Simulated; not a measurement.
# ClH3S3Si: a spread of methods and bases

Aim: run ClH3S3Si under a spread of inputs, and see what each costs and gives.

Program: an electronic-structure code, Gaussian basis. Level of theory: the settings change from run to run. These are calculated values, not measurements.

### 1 The relaxed structure

The geometry comes from an earlier relaxation with PBE0-D4 in a triple-zeta def2 set; it is a stationary point, not always the lowest conformer.

SMILES `S[Si](S)(S)Cl`, 8 atoms, charge 0, spin multiplicity 1.

Atoms are counted from 1 here; the program's logs count them from 0.

Bond lengths: S1–Si2 2.119 Å, S1–H6 1.344 Å, Si2–S3 2.119 Å, Si2–S4 2.122 Å, Si2–Cl5 2.052 Å, S3–H7 1.344 Å, S4–H8 1.345 Å. Angles: Si2–S1–H6 92.8°, S1–Si2–S3 102.5°, S1–Si2–S4 114.3°, S1–Si2–Cl5 112.1°, S3–Si2–S4 114.2°, S3–Si2–Cl5 112.1°, S4–Si2–Cl5 102.0°, Si2–S3–H7 92.8°, Si2–S4–H8 93.2°.

### 2 wB97M-V/aug-cc-pVTZ

in.yaml reads:

```yaml
crystal:
  periodic: [false, false, false]
  atoms:
    - {symbol: S, position_ang: [-1.083169, 1.401412, 1.176598]}
    - {symbol: Si, position_ang: [0.143098, 0.274608, -0.134231]}
    - {symbol: S, position_ang: [1.827759, -0.160269, 1.076012]}
    - {symbol: S, position_ang: [-0.802950, -1.436890, -0.957879]}
    - {symbol: Cl, position_ang: [0.651978, 1.333227, -1.816257]}
    - {symbol: H, position_ang: [-2.078378, 1.489764, 0.276963]}
    - {symbol: H, position_ang: [2.393194, -0.928375, 0.128456]}
    - {symbol: H, position_ang: [-1.051543, -1.973476, 0.250328]}
basis:
  gaussian: {orbitals: aug-cc-pVTZ}
hamiltonian: {xc: {name: wB97M-V}}
output: {forces: true}
```

Command:

```bash
dft run in.yaml --threads 4 --pin off --events-out ev --progress --plain --max-ram 10444MiB
```

Log:

```text
Functional definition: wB97M-V
  name "wB97M-V"
  cite "Mardirossian & Head-Gordon, J. Chem. Phys. 144, 214110 (2016) doi:10.1063/1.4952647"
  cite "Becke, J. Chem. Phys. 107, 8554 (1997) doi:10.1063/1.475007"
  cite "Vydrov & Van Voorhis, J. Chem. Phys. 133, 244103 (2010) doi:10.1063/1.3521275"
  # Of w^i u^j: cxij and so on, Table III.
  parameter omega = 0.3/bohr
  parameter cx = 0.15
  parameter cx01 = 1.007
  parameter cx10 = 0.259
  parameter css00 = 0.443
  parameter css04 = -1.437
  parameter css10 = -4.535
  parameter css20 = -3.390
  parameter css43 = 4.278
  parameter cos00 = 1.000
  parameter cos10 = 1.358
  parameter cos20 = 2.924
  parameter cos21 = -8.812
  parameter cos60 = -1.390
  parameter cos61 = 9.142
  parameter b = 6.0
  parameter c = 0.01
  gx(w, u) = 1 - cx + cx01*u + cx10*w
  gss(w, u) = css00 + css04*u^4 + css10*w + css20*w^2 + css43*w^4*u^3
  gos(w, u) = cos00 + cos10*w + (cos20 + cos21*u)*w^2 + (cos60 + cos61*u)*w^6
  exchange = spin_sum(e_x_unif_sr(omega)*gx(b97_w, b97_u_x)) + cx*exact_x_sr(omega) + exact_x_lr(omega)
  correlation = spin_sum(e_c_pw_mod_same_spin*gss(b97_w, b97_u_same))
      + integral(e_c_pw_mod_opposite_spin*gos(b97_w_opposite, b97_u_opposite)) + vv10(b, c)
1893 factors; their error is unknown
494 factors; integrals over basis functions are off by at most 1.9e-5 eV
mean field evaluation 1: about -52957.7229 eV, gradient 2.1e1 eV
mean field evaluation 2: about -52958.5888 eV, gradient 1.5e1 eV
mean field evaluation 4: about -52959.0640 eV, gradient 1.1e0 eV
mean field evaluation 8: about -52959.1572 eV, gradient 2.6e-1 eV
mean field evaluation 16: about -52959.1573 eV, gradient 5.4e-5 eV
mean field -52959.15730417 eV, -1946.2131339223 hartree, gradient 5.4e-5 eV, S^2 0.000000; 0 other end points of the search recorded, 0 dependent functions left out
the calculation of the forces begins
reference -52959.15739105 eV, -1946.2131371151 hartree; 41, 41 occupied and 278, 278 virtual orbitals, 1893 factors
Total energy: -52959.15739105 eV, -1946.2131371151 hartree
Atom 0 at    -1.083169     1.401412     1.176598 Å, force    -0.102211     0.080850     0.064673 eV/Å
Atom 1 at     0.143098     0.274608    -0.134231 Å, force    -0.023835    -0.048932     0.075337 eV/Å
Atom 2 at     1.827759    -0.160269     1.076012 Å, force     0.126181    -0.042841     0.055684 eV/Å
Atom 3 at    -0.802950    -1.436890    -0.957879 Å, force    -0.067755    -0.125519    -0.030168 eV/Å
Atom 4 at     0.651978     1.333227    -1.816257 Å, force     0.063271     0.129927    -0.174720 eV/Å
Atom 5 at    -2.078378     1.489764     0.276963 Å, force    -0.000144     0.004327     0.010282 eV/Å
Atom 6 at     2.393194    -0.928375     0.128456 Å, force     0.004480     0.001737     0.010638 eV/Å
Atom 7 at    -1.051543    -1.973476     0.250328 Å, force     0.000012     0.000452    -0.011725 eV/Å
Dipole moment:    -0.107919    -0.203972     0.053994 e Å
```

Run time: 30 s. Hardware: 4 threads of Arm Neoverse V1, shared host; peak memory 2 GiB.

Largest force 0.227 eV/Å, dipole 1.14 D.

### 3 revPBE0/def2-TZVPP

Options: charge +1, multiplicity 2, atoms shaken by 0.08 Å, a grid of angular degree 47, D3(BJ) dispersion.

in.yaml reads:

```yaml
crystal:
  periodic: [false, false, false]
  atoms:
    - {symbol: S, position_ang: [-1.089039, 1.363652, 1.280039]}
    - {symbol: Si, position_ang: [0.035952, 0.263450, -0.025042]}
    - {symbol: S, position_ang: [1.865686, -0.035228, 1.074338]}
    - {symbol: S, position_ang: [-1.019598, -1.507297, -1.175932]}
    - {symbol: Cl, position_ang: [0.576729, 1.350037, -1.780156]}
    - {symbol: H, position_ang: [-2.235560, 1.456243, 0.349427]}
    - {symbol: H, position_ang: [2.408628, -0.804418, 0.082708]}
    - {symbol: H, position_ang: [-1.037270, -1.976814, 0.221842]}
basis:
  gaussian: {orbitals: def2-TZVPP, final_grid: {core_spheres: 20, valence_spheres: 16, degree: 47}}
total_charge: 1
magnetization: {spin_polarized: true, initial_magnetization: 1}
hamiltonian: {xc: {name: revPBE0}, dispersion: d3bj}
```

The command is unchanged.

Log:

```text
Functional definition: revPBE0
  name "revPBE0"
  cite "Zhang & Yang, Phys. Rev. Lett. 80, 890 (1998) doi:10.1103/PhysRevLett.80.890"
  cite "Adamo & Barone, J. Chem. Phys. 110, 6158 (1999) doi:10.1063/1.478522"
  cite "Perdew, Burke & Ernzerhof, Phys. Rev. Lett. 77, 3865 (1996) doi:10.1103/PhysRevLett.77.3865"
  parameter a = 0.25
  parameter kappa = 1.245
  parameter beta = 0.06672455060314922
  exchange = (1 - a)*pbe_x(kappa = kappa, mu = beta*pi^2/3) + a*exact_x
  correlation = pbe_c(beta = beta)
1738 factors; their error is unknown
mean field evaluation 1: about -52939.1644 eV, gradient 2.3e1 eV
mean field evaluation 2: about -52933.9473 eV, gradient 3.6e1 eV
mean field evaluation 4: about -52941.9968 eV, gradient 3.4e0 eV
mean field evaluation 8: about -52942.0779 eV, gradient 1.9e-1 eV
mean field evaluation 16: about -52942.1521 eV, gradient 6.4e-3 eV
mean field evaluation 32: about -52942.1338 eV, gradient 9.9e-1 eV
mean field -52942.15206813 eV, -1945.5882030242 hartree, gradient 3.7e-5 eV, S^2 0.759906; 6 other end points of the search recorded, 0 dependent functions left out
reference -52942.15210636 eV, -1945.5882044292 hartree; 41, 40 occupied and 211, 212 virtual orbitals, 1738 factors
Total energy: -52942.84840529 eV, -1945.6137929428 hartree
```

It took 24 s on 4 threads of Arm Neoverse V1, shared host; peak memory 1.2 GiB.

⟨S²⟩ 0.760.

### 4 PBE/def2-TZVP

Set apart from the defaults: finite nuclei, D4 dispersion, high accuracy.

in.yaml reads:

```yaml
crystal:
  periodic: [false, false, false]
  atoms:
    - {symbol: S, position_ang: [-1.083169, 1.401412, 1.176598]}
    - {symbol: Si, position_ang: [0.143098, 0.274608, -0.134231]}
    - {symbol: S, position_ang: [1.827759, -0.160269, 1.076012]}
    - {symbol: S, position_ang: [-0.802950, -1.436890, -0.957879]}
    - {symbol: Cl, position_ang: [0.651978, 1.333227, -1.816257]}
    - {symbol: H, position_ang: [-2.078378, 1.489764, 0.276963]}
    - {symbol: H, position_ang: [2.393194, -0.928375, 0.128456]}
    - {symbol: H, position_ang: [-1.051543, -1.973476, 0.250328]}
basis:
  gaussian: {orbitals: def2-TZVP, nuclear_model: gaussian}
hamiltonian: {xc: {name: PBE}, dispersion: d4}
accuracy: high
output: {forces: true}
```

Same command.

Log:

```text
Functional definition: PBE
  name "PBE"
  cite "Perdew, Burke & Ernzerhof, Phys. Rev. Lett. 77, 3865 (1996) doi:10.1103/PhysRevLett.77.3865"
  parent pbe
  parameter kappa = 0.804
  parameter beta = 0.06672455060314922
  exchange = pbe_x(kappa = kappa, mu = beta*pi^2/3)
  correlation = pbe_c(beta = beta)
3475 factors; integrals over basis functions are off by at most 2.5e-8 eV
mean field evaluation 1: about -52935.9022 eV, gradient 2.8e1 eV
mean field evaluation 2: about -52935.6084 eV, gradient 3.2e1 eV
mean field evaluation 4: about -52938.0351 eV, gradient 2.6e0 eV
mean field evaluation 8: about -52938.0439 eV, gradient 1.0e-1 eV
mean field evaluation 16: about -52938.0439 eV, gradient 8.1e-5 eV
mean field -52938.04389136 eV, -1945.4372303126 hartree, gradient 6.4e-8 eV, S^2 0.000000; 0 other end points of the search recorded, 0 dependent functions left out
the calculation of the forces begins
reference -52938.04389476 eV, -1945.4372304374 hartree; 41, 41 occupied and 162, 162 virtual orbitals, 3475 factors
Total energy: -52938.40670518 eV, -1945.4505634746 hartree
Atom 0 at    -1.083169     1.401412     1.176598 Å, force     0.054630     0.138752     0.387124 eV/Å
Atom 1 at     0.143098     0.274608    -0.134231 Å, force    -0.026048    -0.049518     0.023125 eV/Å
Atom 2 at     1.827759    -0.160269     1.076012 Å, force     0.107434     0.114159     0.382802 eV/Å
Atom 3 at    -0.802950    -1.436890    -0.957879 Å, force    -0.074664    -0.117247    -0.376597 eV/Å
Atom 4 at     0.651978     1.333227    -1.816257 Å, force     0.076202     0.160799    -0.280818 eV/Å
Atom 5 at    -2.078378     1.489764     0.276963 Å, force    -0.189996     0.009211    -0.187083 eV/Å
Atom 6 at     2.393194    -0.928375     0.128456 Å, force     0.100555    -0.151204    -0.195356 eV/Å
Atom 7 at    -1.051543    -1.973476     0.250328 Å, force    -0.048113    -0.104951     0.246802 eV/Å
Dipole moment:    -0.110697    -0.208307     0.041531 e Å
```

It took 12 s on 4 threads of Arm Neoverse V1, shared host; peak memory 0.94 GiB.

Largest force 0.415 eV/Å, dipole 1.15 D.

### 5 BLYP/x2c-TZVPPall

Options: charge -1, multiplicity 2, a point charge of 2.00 e beside it, D3(BJ) with three-body dispersion.

in.yaml: that of step 4 with these lines changed.

```diff
@@ -12,5 +12,6 @@
 basis:
-  gaussian: {orbitals: def2-TZVP, nuclear_model: gaussian}
-hamiltonian: {xc: {name: PBE}, dispersion: d4}
-accuracy: high
+  gaussian: {orbitals: x2c-TZVPPall, point_charges: [{charge: 2.00, position_ang: [5.050, -0.103, 0.592]}]}
+total_charge: -1
+magnetization: {spin_polarized: true, initial_magnetization: 1}
+hamiltonian: {xc: {name: BLYP}, dispersion: d3bjatm}
 output: {forces: true}
```

Launched as before.

Log:

```text
Functional definition: BLYP
  name "BLYP"
  cite "Becke, Phys. Rev. A 38, 3098 (1988) doi:10.1103/PhysRevA.38.3098"
  cite "Lee, Yang & Parr, Phys. Rev. B 37, 785 (1988) doi:10.1103/PhysRevB.37.785"
  parameter beta = 0.0042
  parameter a = 0.04918
  parameter b = 0.132
  parameter c = 0.2533
  parameter d = 0.349
  exchange = b88_x(beta = beta)
  correlation = lyp_c(a = a, b = b, c = c, d = d)
1652 factors; their error is unknown
mean field evaluation 1: about -53107.7412 eV, gradient 2.8e1 eV
mean field evaluation 2: about -53085.0125 eV, gradient 6.4e1 eV
mean field evaluation 4: about -53113.1879 eV, gradient 5.9e0 eV
mean field evaluation 8: about -53113.3595 eV, gradient 2.3e-1 eV
mean field evaluation 16: about -53113.3110 eV, gradient 6.0e-4 eV
mean field evaluation 32: about -53112.3473 eV, gradient 2.4e0 eV
mean field -53113.31095612 eV, -1951.8781761424 hartree, gradient 3.4e-5 eV, S^2 0.750736; 4 other end points of the search recorded, 0 dependent functions left out
the calculation of the forces begins
reference -53113.31134021 eV, -1951.8781902571 hartree; 42, 41 occupied and 210, 211 virtual orbitals, 1652 factors
Total energy: -53114.11617383 eV, -1951.9077673474 hartree
Relativity: scalar
Atom 0 at    -1.083169     1.401412     1.176598 Å, force    -0.045446     0.141126     0.231408 eV/Å
Atom 1 at     0.143098     0.274608    -0.134231 Å, force    -0.428508     0.008643     0.540672 eV/Å
Atom 2 at     1.827759    -0.160269     1.076012 Å, force     1.204388     1.020648     1.367064 eV/Å
Atom 3 at    -0.802950    -1.436890    -0.957879 Å, force    -0.020169    -0.185891    -0.306184 eV/Å
Atom 4 at     0.651978     1.333227    -1.816257 Å, force     0.256250     0.343786    -0.576569 eV/Å
Atom 5 at    -2.078378     1.489764     0.276963 Å, force    -0.424840     0.147406    -0.173320 eV/Å
Atom 6 at     2.393194    -0.928375     0.128456 Å, force     3.970765    -0.508430    -0.993604 eV/Å
Atom 7 at    -1.051543    -1.973476     0.250328 Å, force    -0.063921    -0.095381     0.185049 eV/Å
Dipole moment:    -3.023201     0.628028    -0.538248 e Å
```

Wall time 8.5 s (4 threads of Arm Neoverse V1, shared host); peak memory 0.53 GiB.

Largest force 4.125 eV/Å, ⟨S²⟩ 0.751.

(Part 1 of 2 ends here.)
